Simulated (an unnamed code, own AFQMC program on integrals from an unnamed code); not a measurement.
# AlGeH₂ (quartet): quantum Monte Carlo beside coupled cluster at distance Al2–H4 = 1.287 Å, cc-pVDZ

How near does AFQMC come to the top of the ladder for AlGeH₂ (quartet)?

Computed with the unnamed code, Gaussian basis, and an in-house AFQMC program on its integrals; all values are calculated. Level: cc-pVDZ, frozen cores.

The runs, in order: PBE (unrestricted); r2SCAN (unrestricted); PBE0 (unrestricted); B3LYP (unrestricted); wB97M-V (unrestricted); B2PLYP (unrestricted); CCSD(T) on UHF; CCSDT(Q) on UHF; Phaseless AFQMC, single-determinant trial on UHF; Free-projection AFQMC, CISD trial on UHF.

4 further runs of the same task are left out: 4 that didn't finish. Runs told in other sessions of the task aren't counted.

### Step 1. What is computed

The geometry derives from a PBE0/def2-TZVP stationary point (not a proven minimum). One bond is set to the value named and the two fragments are kept rigid. No spin-orbit coupling is included. The filled d shell of Ge may be among the frozen orbitals whatever the setting's name suggests.

4 atoms, charge 0, spin multiplicity 4.

Atoms are counted from 1 here; the program's logs count them from 0.

Bond lengths: Ge1–Al2 2.591 Å, Ge1–H3 1.715 Å, Al2–H4 1.287 Å. Angles: Al2–Ge1–H3 44.4°, Ge1–Al2–H4 102.7°.

### Step 2. PBE (unrestricted)

Contents of in.yaml:

```yaml
crystal:
  periodic: [false, false, false]
  atoms:
    - {symbol: Ge, position_ang: [0.000000, -0.032589, 0.727772]}
    - {symbol: Al, position_ang: [0.000000, 0.085244, -1.860617]}
    - {symbol: H, position_ang: [0.000000, 1.222702, -0.441246]}
    - {symbol: H, position_ang: [0.000000, -1.155964, -2.200869]}
basis:
  gaussian: {orbitals: cc-pVDZ}
magnetization: {spin_polarized: true, initial_magnetization: 3}
hamiltonian: {xc: {name: PBE}}
output: {orbitals: {seedname: orbitals}}
```

The run is started by

```
$ dft run in.yaml --threads 1 --pin off --events-out ev --progress --plain --max-ram 1382MiB
```

Log:

```text
Functional definition: PBE
  name "PBE"
  cite "Perdew, Burke & Ernzerhof, Phys. Rev. Lett. 77, 3865 (1996) doi:10.1103/PhysRevLett.77.3865"
  parent pbe
  parameter kappa = 0.804
  parameter beta = 0.06672455060314922
  exchange = pbe_x(kappa = kappa, mu = beta*pi^2/3)
  correlation = pbe_c(beta = beta)
596 factors; integrals over basis functions are off by at most 1.1e-3 eV
mean field evaluation 1: about -63129.2162 eV, gradient 1.1e1 eV
mean field evaluation 2: about -63129.2883 eV, gradient 1.0e1 eV
mean field evaluation 4: about -63130.3493 eV, gradient 9.5e-1 eV
mean field evaluation 8: about -63130.3585 eV, gradient 1.4e-2 eV
mean field evaluation 16: about -63128.2962 eV, gradient 3.1e0 eV
mean field -63130.35848083 eV, -2319.9978828766 hartree, gradient 7.8e-5 eV, S^2 3.753001; 0 other end points of the search recorded, 0 dependent functions left out
reference -63130.35851736 eV, -2319.9978842192 hartree; 25, 22 occupied and 30, 33 virtual orbitals, 596 factors
Total energy: -63130.35851736 eV, -2319.9978842192 hartree
```

Run time: 0.99 s. Hardware: 1 thread of Intel Xeon 6975P-C (Granite Rapids), shared host.

From the report: ⟨S²⟩ of the determinant 3.753 (pure quartet: 3.75).

### Step 3. r2SCAN (unrestricted)

Changes to in.yaml since step 2:

```diff
@@ -10,3 +10,2 @@
 magnetization: {spin_polarized: true, initial_magnetization: 3}
-hamiltonian: {xc: {name: PBE}}
-output: {orbitals: {seedname: orbitals}}
+hamiltonian: {xc: {name: r2SCAN}}
```

The command is unchanged.

Log:

```text
Functional definition: r2SCAN
  name "r2SCAN"
  cite "Furness, Kaplan, Ning, Perdew & Sun, J. Phys. Chem. Lett. 11, 8208 (2020) doi:10.1021/acs.jpclett.0c02405"
  cite "Furness, Kaplan, Ning, Perdew & Sun, J. Phys. Chem. Lett. 11, 9248 (2020) doi:10.1021/acs.jpclett.0c03077"
  parent r2scan
  parameter k0 = 0.174
  parameter k1 = 0.065
  parameter a1 = 4.9479
  exchange = r2scan_x(k0 = k0, k1 = k1, a1 = a1)
  correlation = r2scan_c
596 factors; integrals over basis functions are off by at most 1.1e-3 eV
mean field evaluation 1: about -63140.8820 eV, gradient 9.2e0 eV
mean field evaluation 2: about -63141.2944 eV, gradient 6.3e0 eV
mean field evaluation 4: about -63141.6967 eV, gradient 8.5e-1 eV
mean field evaluation 8: about -63141.7061 eV, gradient 1.6e-2 eV
mean field evaluation 16: about -63141.7061 eV, gradient 3.8e-5 eV
mean field -63141.70610672 eV, -2320.4149004366 hartree, gradient 3.8e-5 eV, S^2 3.756889; 0 other end points of the search recorded, 0 dependent functions left out
reference -63141.70612025 eV, -2320.4149009337 hartree; 25, 22 occupied and 30, 33 virtual orbitals, 596 factors
Total energy: -63141.70612025 eV, -2320.4149009337 hartree
```

Wall time 2 s (1 thread of Intel Xeon 6975P-C (Granite Rapids), shared host).

From the report: ⟨S²⟩ of the determinant 3.757 (pure quartet: 3.75).

### Step 4. PBE0 (unrestricted)

Changes to in.yaml since step 3:

```diff
@@ -10,2 +10,3 @@
 magnetization: {spin_polarized: true, initial_magnetization: 3}
-hamiltonian: {xc: {name: r2SCAN}}
+hamiltonian: {xc: {name: PBE0}}
+output: {orbitals: {seedname: orbitals}}
```

Launched as before.

Log:

```text
Functional definition: PBE0
  name "PBE0"
  cite "Adamo & Barone, J. Chem. Phys. 110, 6158 (1999) doi:10.1063/1.478522"
  cite "Perdew, Burke & Ernzerhof, Phys. Rev. Lett. 77, 3865 (1996) doi:10.1103/PhysRevLett.77.3865"
  parent pbe
  parameter a = 0.25
  parameter kappa = 0.804
  parameter beta = 0.06672455060314922
  exchange = (1 - a)*pbe_x(kappa = kappa, mu = beta*pi^2/3) + a*exact_x
  correlation = pbe_c(beta = beta)
596 factors; integrals over basis functions are off by at most 1.1e-3 eV
mean field evaluation 1: about -63131.8784 eV, gradient 7.4e0 eV
mean field evaluation 2: about -63132.2739 eV, gradient 3.9e0 eV
mean field evaluation 4: about -63132.4271 eV, gradient 4.8e-1 eV
mean field evaluation 8: about -63132.4576 eV, gradient 2.7e-2 eV
mean field evaluation 16: about -63132.4576 eV, gradient 5.4e-5 eV
mean field -63132.45760834 eV, -2320.0750243898 hartree, gradient 5.4e-5 eV, S^2 3.754930; 0 other end points of the search recorded, 0 dependent functions left out
reference -63132.45763581 eV, -2320.0750253994 hartree; 25, 22 occupied and 30, 33 virtual orbitals, 596 factors
Total energy: -63132.45763581 eV, -2320.0750253994 hartree
```

It took 1.3 s on 1 thread of Intel Xeon 6975P-C (Granite Rapids), shared host.

From the report: ⟨S²⟩ of the determinant 3.755 (pure quartet: 3.75).

### Step 5. B3LYP (unrestricted)

Changes to in.yaml since step 4:

```diff
@@ -10,3 +10,2 @@
 magnetization: {spin_polarized: true, initial_magnetization: 3}
-hamiltonian: {xc: {name: PBE0}}
-output: {orbitals: {seedname: orbitals}}
+hamiltonian: {xc: {name: B3LYP}}
```

Launched as before.

Log, cut to the lines that bear on the results:

```text
Functional definition: B3LYP
  name "B3LYP"
  cite "Stephens, Devlin, Chabalowski & Frisch, J. Phys. Chem. 98, 11623 (1994) doi:10.1021/j100096a001"
  cite "Becke, Phys. Rev. A 38, 3098 (1988) doi:10.1103/PhysRevA.38.3098"
  cite "Lee, Yang & Parr, Phys. Rev. B 37, 785 (1988) doi:10.1103/PhysRevB.37.785"
  cite "Vosko, Wilk & Nusair, Can. J. Phys. 58, 1200 (1980) doi:10.1139/p80-159"
[...]
596 factors; integrals over basis functions are off by at most 1.1e-3 eV
[...]
mean field -63144.55472484 eV, -2320.5195852215 hartree, gradient 5.9e-5 eV, S^2 3.753503; 0 other end points of the search recorded, 0 dependent functions left out
reference -63144.55493348 eV, -2320.5195928890 hartree; 25, 22 occupied and 30, 33 virtual orbitals, 596 factors
Total energy: -63144.55493348 eV, -2320.5195928890 hartree
```

Run time: 1.4 s. Hardware: 1 thread of Intel Xeon 6975P-C (Granite Rapids), shared host.

From the report: ⟨S²⟩ of the determinant 3.754 (pure quartet: 3.75).

### Step 6. wB97M-V (unrestricted)

Changes to in.yaml since step 5:

```diff
@@ -10,2 +10,3 @@
 magnetization: {spin_polarized: true, initial_magnetization: 3}
-hamiltonian: {xc: {name: B3LYP}}
+hamiltonian: {xc: {name: wB97M-V}}
+output: {orbitals: {seedname: orbitals}}
```

The command is unchanged.

Log, cut to the lines that bear on the results:

```text
Functional definition: wB97M-V
  name "wB97M-V"
  cite "Mardirossian & Head-Gordon, J. Chem. Phys. 144, 214110 (2016) doi:10.1063/1.4952647"
  cite "Becke, J. Chem. Phys. 107, 8554 (1997) doi:10.1063/1.475007"
  cite "Vydrov & Van Voorhis, J. Chem. Phys. 133, 244103 (2010) doi:10.1063/1.3521275"
  # Of w^i u^j: cxij and so on, Table III.
[...]
  gx(w, u) = 1 - cx + cx01*u + cx10*w
  gss(w, u) = css00 + css04*u^4 + css10*w + css20*w^2 + css43*w^4*u^3
  gos(w, u) = cos00 + cos10*w + (cos20 + cos21*u)*w^2 + (cos60 + cos61*u)*w^6
[...]
      + integral(e_c_pw_mod_opposite_spin*gos(b97_w_opposite, b97_u_opposite)) + vv10(b, c)
596 factors; integrals over basis functions are off by at most 1.1e-3 eV
186 factors; integrals over basis functions are off by at most 6.3e-6 eV
[...]
mean field -63138.75344350 eV, -2320.3063920645 hartree, gradient 4.5e-5 eV, S^2 3.753950; 0 other end points of the search recorded, 0 dependent functions left out
reference -63138.75347991 eV, -2320.3063934024 hartree; 25, 22 occupied and 30, 33 virtual orbitals, 596 factors
Total energy: -63138.75347991 eV, -2320.3063934024 hartree
```

Wall time 5.5 s (1 thread of Intel Xeon 6975P-C (Granite Rapids), shared host); peak memory 0.26 GiB.

From the report: ⟨S²⟩ of the determinant 3.754 (pure quartet: 3.75).

### Step 7. B2PLYP (unrestricted)

Changes to in.yaml since step 6:

```diff
@@ -10,3 +10,3 @@
 magnetization: {spin_polarized: true, initial_magnetization: 3}
-hamiltonian: {xc: {name: wB97M-V}}
-output: {orbitals: {seedname: orbitals}}
+hamiltonian: {xc: {name: B2PLYP}}
+correlation: {electrons: outside_noble_gas}
```

Launched as before.

Log, cut to the lines that bear on the results:

```text
Functional definition: B2PLYP
  name "B2PLYP"
  cite "Grimme, J. Chem. Phys. 124, 034108 (2006) doi:10.1063/1.2148954"
  cite "Becke, Phys. Rev. A 38, 3098 (1988) doi:10.1103/PhysRevA.38.3098"
  cite "Lee, Yang & Parr, Phys. Rev. B 37, 785 (1988) doi:10.1103/PhysRevB.37.785"
[...]
596 factors; integrals over basis functions are off by at most 1.1e-3 eV
[...]
mean field -63126.73042550 eV, -2319.8645543024 hartree, gradient 9.0e-6 eV, S^2 3.757647; 0 other end points of the search recorded, 0 dependent functions left out
19 core orbitals not correlated: weight in the atoms' cores, before any rotation towards them, 0.999 or more for the frozen orbitals, at most 0.000 for the correlated occupied ones
reference -63126.73055739 eV, -2319.8645591492 hartree; 6, 3 occupied and 30, 33 virtual orbitals, 596 factors
second order -4.14548869 eV of doubles, -0.00000000 eV of singles
Total energy: -63127.84983933 eV, -2319.9056920020 hartree
```

Run time: 1.4 s. Hardware: 1 thread of Intel Xeon 6975P-C (Granite Rapids), shared host.

From the report: ⟨S²⟩ of the determinant 3.758 (pure quartet: 3.75).

### Step 8. CCSD(T) on UHF

Changes to in.yaml since step 7:

```diff
@@ -10,3 +10,2 @@
 magnetization: {spin_polarized: true, initial_magnetization: 3}
-hamiltonian: {xc: {name: B2PLYP}}
-correlation: {electrons: outside_noble_gas}
+correlation: {method: ccsd_t, electrons: outside_noble_gas, hamiltonian_folder: ham}
```

Same command.

Log, cut to the lines that bear on the results:

```text
Functional definition: HF
  name "HF"
  cite "Fock, Z. Phys. 61, 126 (1930) doi:10.1007/BF01340294"
  parent pbe
[...]
596 factors; integrals over basis functions are off by at most 1.1e-3 eV
[...]
mean field -63083.88249479 eV, -2318.2899218921 hartree, gradient 3.6e-6 eV, S^2 3.768912; 1 other end points of the search recorded, 0 dependent functions left out
determinant -63083.88249479 eV, -2318.2899218921 hartree, with singles and doubles -63087.94780559 eV, -2318.4393193084 hartree
determinant -63081.78014193 eV, -2318.2126618498 hartree, with singles and doubles -63085.89462759 eV, -2318.3638664088 hartree
19 core orbitals not correlated: weight in the atoms' cores, before any rotation towards them, 1.000 or more for the frozen orbitals, at most 0.000 for the correlated occupied ones
reference -63083.88249479 eV, -2318.2899218921 hartree; 6, 3 occupied and 30, 33 virtual orbitals, 596 factors
second order -3.16119366 eV of doubles, -0.00000000 eV of singles
cycle   1  -4.06538947 eV  change   -7.9e-5 eV  update   9.9e-4
[...]
cycle   7  -4.06558494 eV  change   -3.2e-6 eV  update   4.2e-6
perturbative correction -0.12797943 eV, -0.0047031571 hartree
Total energy: -63088.07605915 eV, -2318.4440325400 hartree
```

Run time: 1.8 s. Hardware: 1 thread of Intel Xeon 6975P-C (Granite Rapids), shared host.

From the report: ⟨S²⟩ of the determinant 3.769 (pure quartet: 3.75); correlation -4.1936 eV; T1 0.028; largest double amplitude 0.04.

This run also writes the integrals to the folder ham.

### Step 9. CCSDT(Q) on UHF

Changes to in.yaml since step 8:

```diff
@@ -10,2 +10,2 @@
 magnetization: {spin_polarized: true, initial_magnetization: 3}
-correlation: {method: ccsd_t, electrons: outside_noble_gas, hamiltonian_folder: ham}
+correlation: {method: ccsdt_q, electrons: outside_noble_gas}
```

Same command.

Log, cut to the lines that bear on the results:

```text
Functional definition: HF
  name "HF"
  cite "Fock, Z. Phys. 61, 126 (1930) doi:10.1007/BF01340294"
  parent pbe
[...]
1081 factors; integrals over basis functions are off by at most 1.8e-7 eV
[...]
mean field -63083.88258394 eV, -2318.2899251684 hartree, gradient 3.1e-6 eV, S^2 3.768912; 1 other end points of the search recorded, 0 dependent functions left out
determinant -63083.88258394 eV, -2318.2899251684 hartree, with singles and doubles -63087.94789778 eV, -2318.4393226966 hartree
determinant -63081.78024098 eV, -2318.2126654898 hartree, with singles and doubles -63085.89472695 eV, -2318.3638700601 hartree
19 core orbitals not correlated: weight in the atoms' cores, before any rotation towards them, 1.000 or more for the frozen orbitals, at most 0.000 for the correlated occupied ones
reference -63083.88258394 eV, -2318.2899251684 hartree; 6, 3 occupied and 30, 33 virtual orbitals, 1081 factors
second order -3.16121567 eV of doubles, -0.00000000 eV of singles
cycle   1  -3.78320569 eV  change   -6.2e-1 eV  update   8.2e-2
[...]
cycle  16  -4.22855260 eV  change    6.2e-7 eV  update   9.8e-7
perturbative correction -0.00684787 eV, -0.0002516546 hartree
Total energy: -63088.11798441 eV, -2318.4455732649 hartree
```

Wall time 9 s (1 thread of Intel Xeon 6975P-C (Granite Rapids), shared host); peak memory 0.27 GiB.

From the report: ⟨S²⟩ of the determinant 3.769 (pure quartet: 3.75); correlation -4.2354 eV; T1 0.031; largest double amplitude 0.05.

### Step 10. Phaseless AFQMC, single-determinant trial on UHF

It reads the integrals that the CCSD(T) run on this determinant wrote.

The run is started by

```
$ afqmc ham --method phaseless --trial hf --walkers 120 --populations 1 --least-time 40 --time-step 0.005 --steps-per-block 20 --equilibration-blocks 112 --max-blocks 600 --target-error 0.00108 --factor-cut 1e-05 --start spin_pure --seed 5578 --taylor-order 6
```

Log:

```text
orbitals 36  electrons 6 3  factors 283 of 596
reference energy -2318.28992189 Eh
CCSD correlation -0.14940740 Eh in 12 cycles, weight of the determinant in the CISD state 0.8798
energy of the start -2318.290138 Eh
 block  time / (1/Eh)  mean weight  energy / Eh
     1     0.100  1.0001  -2318.311403
     2     0.200  1.0003  -2318.330370
     3     0.300  1.0001  -2318.344464
     4     0.400  1.0003  -2318.360462
     5     0.500  1.0018  -2318.365566
     6     0.600  1.0001  -2318.379100
     7     0.700  1.0010  -2318.386923
     8     0.800  1.0009  -2318.389076
     9     0.900  0.9995  -2318.394953
    10     1.000  0.9985  -2318.400671
    18     1.800  1.0016  -2318.432429
    35     3.500  0.9987  -2318.451577
    52     5.200  1.0004  -2318.444583
    69     6.900  0.9985  -2318.439468
    86     8.600  0.9985  -2318.448398
   103    10.300  0.9991  -2318.448879
   120    12.000  1.0004  -2318.440713
   137    13.700  0.9993  -2318.421584
   154    15.400  1.0012  -2318.440265
   171    17.100  1.0001  -2318.430144
   188    18.800  1.0006  -2318.444153
   205    20.500  0.9995  -2318.442872
   222    22.200  1.0004  -2318.436302
   239    23.900  0.9995  -2318.433932
   256    25.600  1.0012  -2318.444084
   273    27.300  0.9990  -2318.443282
   290    29.000  0.9989  -2318.442114
   307    30.700  1.0013  -2318.439973
   324    32.400  1.0015  -2318.443438
   341    34.100  0.9994  -2318.439270
   358    35.800  0.9996  -2318.463339
   375    37.500  1.0000  -2318.442035
   392    39.200  1.0012  -2318.454345
   409    40.900  1.0010  -2318.447730
   426    42.600  1.0002  -2318.441028
   443    44.300  1.0015  -2318.443789
   460    46.000  1.0007  -2318.465721
   477    47.700  1.0000  -2318.458066
   494    49.400  1.0000  -2318.456308
   511    51.100  1.0004  -2318.460860
   528    52.800  1.0002  -2318.471923
   545    54.500  1.0002  -2318.439335
   562    56.200  1.0002  -2318.446847
   579    57.900  1.0001  -2318.446986
   596    59.600  0.9996  -2318.437558
   613    61.300  0.9998  -2318.440912
   630    63.000  1.0012  -2318.448738
   647    64.700  0.9985  -2318.435590
   664    66.400  0.9985  -2318.449882
   681    68.100  1.0013  -2318.459534
   698    69.800  0.9993  -2318.444370
blocks merged  error / Eh  count
     1  0.000446  600
     2  0.000598  300
     4  0.000791  150
     8  0.001027  75
    16  0.001283  37
    32  0.001566  18
    64  0.001932  9
energy -2318.445371 +/- 0.001566 Eh
```

Energy -63088.1125 ± 0.0426 eV. Caveats: constraint bias not in the error. The error still grows with block length (0.0349 to 0.0526 eV), so the bar may be too small.

### Step 11. Free-projection AFQMC, CISD trial on UHF

It reads the integrals that the CCSD(T) run on this determinant wrote.

The run is started by

```
$ afqmc ham --method free --trial cisd --walkers 60 --time-step 0.03 --max-blocks 80 --target-error 0.00036 --factor-cut 1e-05 --seed 8644 --times 0,0.3,0.6,1.2,1.8,2.4,3.6,4.8,6 --taylor-order 8
```

Log:

```text
orbitals 36  electrons 6 3  factors 283 of 596
reference energy -2318.28992189 Eh
CCSD correlation -0.14940740 Eh in 12 cycles, weight of the determinant in the CISD state 0.8798
repeat  energy at the last time / Eh  error
    10  -2318.443314  0.000939
    20  -2318.444045  0.000644
    30  -2318.444787  0.000602
    40  -2318.444843  0.000527
    50  -2318.445084  0.000469
    60  -2318.444806  0.000462
    70  -2318.445115  0.000439
    80  -2318.445262  0.000407
time / (1/Eh)  energy / Eh  error  mean overlap
  0.00  -2318.439329  0.000067  1.1364
  0.30  -2318.441732  0.000087  1.1353
  0.60  -2318.443069  0.000111  1.1317
  1.20  -2318.444189  0.000136  1.1362
  1.80  -2318.444761  0.000148  1.1506
  2.40  -2318.445220  0.000163  1.1384
  3.60  -2318.445558  0.000295  1.1428
  4.80  -2318.445240  0.000337  1.1509
  6.00  -2318.445262  0.000407  1.1858
energy -2318.445262 +/- 0.000407 Eh
```

Energy -63088.1095 ± 0.0111 eV. Caveats: remainder of the start not in the error.

### Step 12. All levels side by side

On the UHF determinant, counted from CCSDT(Q) (a yardstick, not exact):

```csv
level,energy (eV),from CCSDT(Q) (kcal/mol),statistical error (kcal/mol)
HF,-63083.8825,+97.67,
MP2,-63087.0437,+24.77,
CCSD,-63087.9481,+3.92,
CCSD(T),-63088.0761,+0.97,
CCSDT(Q),-63088.1180,0.00,
"Phaseless AFQMC, single-determinant trial, step 0.005, 120 walkers",-63088.1125,+0.13,0.98
"Free-projection AFQMC, CISD trial, step 0.03, 60 walkers",-63088.1095,+0.20,0.26
```

The functionals' totals stand on their own zeros and serve differences with other points: PBE -63130.359 eV; r2SCAN -63141.706 eV; PBE0 -63132.458 eV; B3LYP -63144.555 eV; wB97M-V -63138.753 eV; B2PLYP -63127.850 eV.

### Step 13. Summary of results

```
                                                      quantity                  value
                                  CCSD(T) on UHF from CCSDT(Q)         +0.97 kcal/mol
Phaseless AFQMC, single-determinant trial on UHF from CCSDT(Q)  +0.13 ± 0.98 kcal/mol
        Free-projection AFQMC, CISD trial on UHF from CCSDT(Q)  +0.20 ± 0.26 kcal/mol
```

**Reading.** Free projection has no constraint; at the last time it gives +0.20 ± 0.26 kcal/mol, and from a start that isn't spin pure other spins can mix in. Error bars are statistical and leave out the constraint, the time step and what remains of the start.
